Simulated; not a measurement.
# CH₅NOSi: one molecule under many settings

How do the results and run time of CH₅NOSi respond when the settings are drawn wide?

The runs use an electronic-structure code, Gaussian basis; the settings change from run to run.

### 1 The relaxed structure

The structure was relaxed beforehand with PBE0-D4 in a triple-zeta def2 set.

SMILES `O[SiH]1CN1`, 9 atoms, charge 0, spin multiplicity 1.

Atoms are counted from 1 here; the program's logs count them from 0.

Bond lengths: O1–Si2 1.632 Å, O1–H5 0.960 Å, Si2–C3 1.823 Å, Si2–N4 1.692 Å, Si2–H6 1.473 Å, C3–N4 1.510 Å, C3–H7 1.088 Å, C3–H8 1.091 Å, N4–H9 1.007 Å. Angles: Si2–O1–H5 116.6°, O1–Si2–C3 127.8°, O1–Si2–N4 119.7°, O1–Si2–H6 105.9°, C3–Si2–N4 50.7°, C3–Si2–H6 121.0°, N4–Si2–H6 123.1°, Si2–C3–N4 60.1°, Si2–C3–H7 125.1°, Si2–C3–H8 118.3°, N4–C3–H7 114.0°, N4–C3–H8 116.5°, H7–C3–H8 112.1°, Si2–N4–C3 69.1°, Si2–N4–H9 134.3°, C3–N4–H9 119.2°.

### 2 HSE06/6-31++G**

This run has a point charge of 1.00 e beside it, the search for lower states set to off.

File in.yaml:

```yaml
crystal:
  periodic: [false, false, false]
  atoms:
    - {symbol: O, position_ang: [-1.901002, -0.419326, 0.786492]}
    - {symbol: Si, position_ang: [-0.727694, -0.041901, -0.283321]}
    - {symbol: C, position_ang: [0.900113, 0.703381, 0.059735]}
    - {symbol: N, position_ang: [0.786910, -0.786434, -0.162046]}
    - {symbol: H, position_ang: [-1.613281, -0.711317, 1.654089]}
    - {symbol: H, position_ang: [-1.410845, 0.186549, -1.568484]}
    - {symbol: H, position_ang: [1.266884, 0.976718, 1.047422]}
    - {symbol: H, position_ang: [1.382473, 1.278581, -0.731756]}
    - {symbol: H, position_ang: [1.404841, -1.232751, -0.819433]}
basis:
  gaussian: {orbitals: "6-31++G**", point_charges: [{charge: 1.00, position_ang: [4.702, 0.417, 0.443]}]}
hamiltonian: {xc: {name: HSE06}}
scf: {lower_state_search: off}
output: {forces: true}
```

Launch:

```
> dft run in.yaml --threads 2 --pin off --events-out ev --progress --plain --max-ram 4352MiB
```

Log:

```text
Functional definition: HSE06
  name "HSE06"
  cite "Heyd, Scuseria & Ernzerhof, J. Chem. Phys. 118, 8207 (2003) doi:10.1063/1.1564060"
  cite "Krukau, Vydrov, Izmaylov & Scuseria, J. Chem. Phys. 125, 224106 (2006) doi:10.1063/1.2404663"
  cite "Heyd & Scuseria, J. Chem. Phys. 120, 7274 (2004) doi:10.1063/1.1668634"
  cite "Ernzerhof & Perdew, J. Chem. Phys. 109, 3313 (1998) doi:10.1063/1.476928"
  cite "Perdew, Burke & Ernzerhof, Phys. Rev. Lett. 77, 3865 (1996) doi:10.1103/PhysRevLett.77.3865"
  parent pbe
  parameter a = 0.25
  parameter omega = 0.11/bohr
  # The whole range is PBE's own exchange, as in plane waves. The composition of these papers is wPBEh.
  exchange = pbe_x - a*pbe_x_sr(omega) + a*exact_x_sr(omega)
  correlation = pbe_c
these checks for a lower state are left out or cut short: stability, starts, cluster_reference, orbital_swaps, neighbouring_geometries, increment
986 factors; integrals over basis functions are off by at most 1.3e-3 eV
124 factors; integrals over basis functions are off by at most 7.6e-7 eV
mean field evaluation 1: about -12511.0219 eV, gradient 8.0e1 eV
mean field evaluation 2: about -12456.1843 eV, gradient 1.4e2 eV
mean field evaluation 4: about -12523.9426 eV, gradient 1.1e1 eV
mean field evaluation 8: about -12524.2219 eV, gradient 4.6e-1 eV
mean field evaluation 16: about -12524.4104 eV, gradient 2.2e-4 eV
mean field -12524.41042577 eV, -460.2635937968 hartree, gradient 6.3e-6 eV, S^2 0.000000; 0 other end points of the search recorded, 0 dependent functions left out
the calculation of the forces begins
reference -12524.41051351 eV, -460.2635970211 hartree; 20, 20 occupied and 90, 90 virtual orbitals, 986 factors
Total energy: -12524.41051351 eV, -460.2635970211 hartree
Atom 0 at    -1.901002    -0.419326     0.786492 Å, force     0.000696     0.053347     0.098036 eV/Å
Atom 1 at    -0.727694    -0.041901    -0.283321 Å, force    -1.055552     0.006661    -0.427626 eV/Å
Atom 2 at     0.900113     0.703381     0.059735 Å, force     0.689369    -0.016194     0.035354 eV/Å
Atom 3 at     0.786910    -0.786434    -0.162046 Å, force     0.704154    -0.113198     0.166920 eV/Å
Atom 4 at    -1.613281    -0.711317     1.654089 Å, force    -0.085737    -0.085441     0.209574 eV/Å
Atom 5 at    -1.410845     0.186549    -1.568484 Å, force     0.135172     0.051419     0.017206 eV/Å
Atom 6 at     1.266884     0.976718     1.047422 Å, force    -0.062230     0.102730     0.263539 eV/Å
Atom 7 at     1.382473     1.278581    -0.731756 Å, force    -0.056765     0.198713    -0.207497 eV/Å
Atom 8 at     1.404841    -1.232751    -0.819433 Å, force    -0.097787    -0.196513    -0.185615 eV/Å
Dipole moment:    -0.179812    -0.027904    -0.082362 e Å
Checks for a lower state left out: stability, starts, cluster_reference, orbital_swaps, neighbouring_geometries, increment
```

It took 1.7 s on 2 threads of Arm Neoverse V2, shared host.

Largest force 1.139 eV/Å, dipole 0.96 D.

### 3 PBE0/def2-mTZVP

This run has atoms shaken by 0.03 Å, high accuracy.

File in.yaml:

```yaml
crystal:
  periodic: [false, false, false]
  atoms:
    - {symbol: O, position_ang: [-1.901765, -0.410067, 0.748707]}
    - {symbol: Si, position_ang: [-0.741062, -0.047040, -0.305117]}
    - {symbol: C, position_ang: [0.896343, 0.681881, 0.070461]}
    - {symbol: N, position_ang: [0.764704, -0.753371, -0.211384]}
    - {symbol: H, position_ang: [-1.668227, -0.739297, 1.653226]}
    - {symbol: H, position_ang: [-1.433111, 0.234552, -1.577025]}
    - {symbol: H, position_ang: [1.278512, 0.946067, 1.050302]}
    - {symbol: H, position_ang: [1.386474, 1.265893, -0.722771]}
    - {symbol: H, position_ang: [1.355837, -1.223099, -0.826419]}
basis:
  gaussian: {orbitals: def2-mTZVP}
hamiltonian: {xc: {name: PBE0}}
accuracy: high
```

The command is unchanged.

Log:

```text
Functional definition: PBE0
  name "PBE0"
  cite "Adamo & Barone, J. Chem. Phys. 110, 6158 (1999) doi:10.1063/1.478522"
  cite "Perdew, Burke & Ernzerhof, Phys. Rev. Lett. 77, 3865 (1996) doi:10.1103/PhysRevLett.77.3865"
  parent pbe
  parameter a = 0.25
  parameter kappa = 0.804
  parameter beta = 0.06672455060314922
  exchange = (1 - a)*pbe_x(kappa = kappa, mu = beta*pi^2/3) + a*exact_x
  correlation = pbe_c(beta = beta)
2007 factors; integrals over basis functions are off by at most 3.7e-9 eV
mean field evaluation 1: about -12514.7138 eV, gradient 7.8e1 eV
mean field evaluation 2: about -12499.4913 eV, gradient 1.1e2 eV
mean field evaluation 4: about -12525.9832 eV, gradient 7.5e0 eV
mean field evaluation 8: about -12526.2853 eV, gradient 3.1e-1 eV
mean field evaluation 16: about -12526.2856 eV, gradient 3.8e-5 eV
mean field -12526.28555917 eV, -460.3325036782 hartree, gradient 2.0e-8 eV, S^2 0.000000; 0 other end points of the search recorded, 0 dependent functions left out
reference -12526.28556209 eV, -460.3325037854 hartree; 20, 20 occupied and 79, 79 virtual orbitals, 2007 factors
Total energy: -12526.28556209 eV, -460.3325037854 hartree
```

It took 3.7 s on 2 threads of Arm Neoverse V2, shared host.

### 4 revPBE0/pcseg-2

This run has high accuracy.

File in.yaml:

```yaml
crystal:
  periodic: [false, false, false]
  atoms:
    - {symbol: O, position_ang: [-1.901002, -0.419326, 0.786492]}
    - {symbol: Si, position_ang: [-0.727694, -0.041901, -0.283321]}
    - {symbol: C, position_ang: [0.900113, 0.703381, 0.059735]}
    - {symbol: N, position_ang: [0.786910, -0.786434, -0.162046]}
    - {symbol: H, position_ang: [-1.613281, -0.711317, 1.654089]}
    - {symbol: H, position_ang: [-1.410845, 0.186549, -1.568484]}
    - {symbol: H, position_ang: [1.266884, 0.976718, 1.047422]}
    - {symbol: H, position_ang: [1.382473, 1.278581, -0.731756]}
    - {symbol: H, position_ang: [1.404841, -1.232751, -0.819433]}
basis:
  gaussian: {orbitals: pcseg-2}
hamiltonian: {xc: {name: revPBE0}}
accuracy: high
output: {forces: true}
```

Same command.

Log:

```text
Functional definition: revPBE0
  name "revPBE0"
  cite "Zhang & Yang, Phys. Rev. Lett. 80, 890 (1998) doi:10.1103/PhysRevLett.80.890"
  cite "Adamo & Barone, J. Chem. Phys. 110, 6158 (1999) doi:10.1063/1.478522"
  cite "Perdew, Burke & Ernzerhof, Phys. Rev. Lett. 77, 3865 (1996) doi:10.1103/PhysRevLett.77.3865"
  parameter a = 0.25
  parameter kappa = 1.245
  parameter beta = 0.06672455060314922
  exchange = (1 - a)*pbe_x(kappa = kappa, mu = beta*pi^2/3) + a*exact_x
  correlation = pbe_c(beta = beta)
3552 factors; integrals over basis functions are off by at most 6.3e-9 eV
mean field evaluation 1: about -12520.6949 eV, gradient 7.7e1 eV
mean field evaluation 2: about -12505.4012 eV, gradient 1.1e2 eV
mean field evaluation 4: about -12531.8541 eV, gradient 7.7e0 eV
mean field evaluation 8: about -12532.1443 eV, gradient 2.8e-1 eV
mean field evaluation 16: about -12532.1445 eV, gradient 7.1e-5 eV
mean field -12532.14447237 eV, -460.5478147671 hartree, gradient 5.6e-8 eV, S^2 0.000000; 0 other end points of the search recorded, 0 dependent functions left out
the calculation of the forces begins
reference -12532.14447662 eV, -460.5478149232 hartree; 20, 20 occupied and 174, 174 virtual orbitals, 3552 factors
Total energy: -12532.14447662 eV, -460.5478149232 hartree
Atom 0 at    -1.901002    -0.419326     0.786492 Å, force    -0.050944    -0.068134     0.209091 eV/Å
Atom 1 at    -0.727694    -0.041901    -0.283321 Å, force    -0.075273     0.026991    -0.093531 eV/Å
Atom 2 at     0.900113     0.703381     0.059735 Å, force     0.075752     0.150862     0.037879 eV/Å
Atom 3 at     0.786910    -0.786434    -0.162046 Å, force     0.090482    -0.152997    -0.064707 eV/Å
Atom 4 at    -1.613281    -0.711317     1.654089 Å, force    -0.046674     0.036300    -0.106922 eV/Å
Atom 5 at    -1.410845     0.186549    -1.568484 Å, force    -0.002677     0.003523    -0.018133 eV/Å
Atom 6 at     1.266884     0.976718     1.047422 Å, force     0.007005     0.000549    -0.012911 eV/Å
Atom 7 at     1.382473     1.278581    -0.731756 Å, force     0.009241     0.000334     0.012810 eV/Å
Atom 8 at     1.404841    -1.232751    -0.819433 Å, force    -0.006911     0.002572     0.036423 eV/Å
Dipole moment:     0.155218     0.006998    -0.023630 e Å
```

Run time: 17 s. Hardware: 2 threads of Arm Neoverse V2, shared host; peak memory 1 GiB.

Largest force 0.226 eV/Å, dipole 0.75 D.

### 5 B3LYP5/STO-3G

Changes to in.yaml since step 4:

```diff
@@ -13,5 +13,4 @@
 basis:
-  gaussian: {orbitals: pcseg-2}
-hamiltonian: {xc: {name: revPBE0}}
-accuracy: high
+  gaussian: {orbitals: STO-3G}
+hamiltonian: {xc: {name: B3LYP5}}
 output: {forces: true}
```

Launched as before.

Log:

```text
Functional definition: B3LYP5
  name "B3LYP5"
  cite "Stephens, Devlin, Chabalowski & Frisch, J. Phys. Chem. 98, 11623 (1994) doi:10.1021/j100096a001"
  cite "Becke, Phys. Rev. A 38, 3098 (1988) doi:10.1103/PhysRevA.38.3098"
  cite "Lee, Yang & Parr, Phys. Rev. B 37, 785 (1988) doi:10.1103/PhysRevB.37.785"
  cite "Vosko, Wilk & Nusair, Can. J. Phys. 58, 1200 (1980) doi:10.1139/p80-159"
  parameter a0 = 0.2
  parameter ax = 0.72
  parameter ac = 0.81
  exchange = (1 - a0 - ax)*slater_x + ax*b88_x + a0*exact_x
  correlation = (1 - ac)*vwn5_c + ac*lyp_c
375 factors; integrals over basis functions are off by at most 4.0e-5 eV
mean field evaluation 1: about -12372.1945 eV, gradient 2.8e1 eV
mean field evaluation 2: about -12372.0101 eV, gradient 3.1e1 eV
mean field evaluation 4: about -12374.8546 eV, gradient 1.2e0 eV
mean field evaluation 8: about -12374.8238 eV, gradient 1.2e-2 eV
mean field -12374.82378577 eV, -454.7663861702 hartree, gradient 3.9e-5 eV, S^2 0.000000; 0 other end points of the search recorded, 0 dependent functions left out
the calculation of the forces begins
reference -12374.82396374 eV, -454.7663927103 hartree; 20, 20 occupied and 9, 9 virtual orbitals, 375 factors
Total energy: -12374.82396374 eV, -454.7663927103 hartree
Atom 0 at    -1.901002    -0.419326     0.786492 Å, force    -2.749733     0.534299    -1.955279 eV/Å
Atom 1 at    -0.727694    -0.041901    -0.283321 Å, force    -0.198808     0.657317    -1.508254 eV/Å
Atom 2 at     0.900113     0.703381     0.059735 Å, force    -0.125481     0.006234    -0.269136 eV/Å
Atom 3 at     0.786910    -0.786434    -0.162046 Å, force    -0.357142    -0.254727     1.739993 eV/Å
Atom 4 at    -1.613281    -0.711317     1.654089 Å, force     1.484455    -0.845922     2.631587 eV/Å
Atom 5 at    -1.410845     0.186549    -1.568484 Å, force     0.279973    -0.002938     0.614011 eV/Å
Atom 6 at     1.266884     0.976718     1.047422 Å, force     0.209250     0.294933     0.462602 eV/Å
Atom 7 at     1.382473     1.278581    -0.731756 Å, force     0.294951     0.367448    -0.236380 eV/Å
Atom 8 at     1.404841    -1.232751    -0.819433 Å, force     1.162535    -0.756643    -1.479145 eV/Å
Dipole moment:    -0.025590     0.023647    -0.074061 e Å
```

Wall time 0.6 s (2 threads of Arm Neoverse V2, shared host).

Largest force 3.416 eV/Å, dipole 0.39 D.

[end of part 1 of 2]
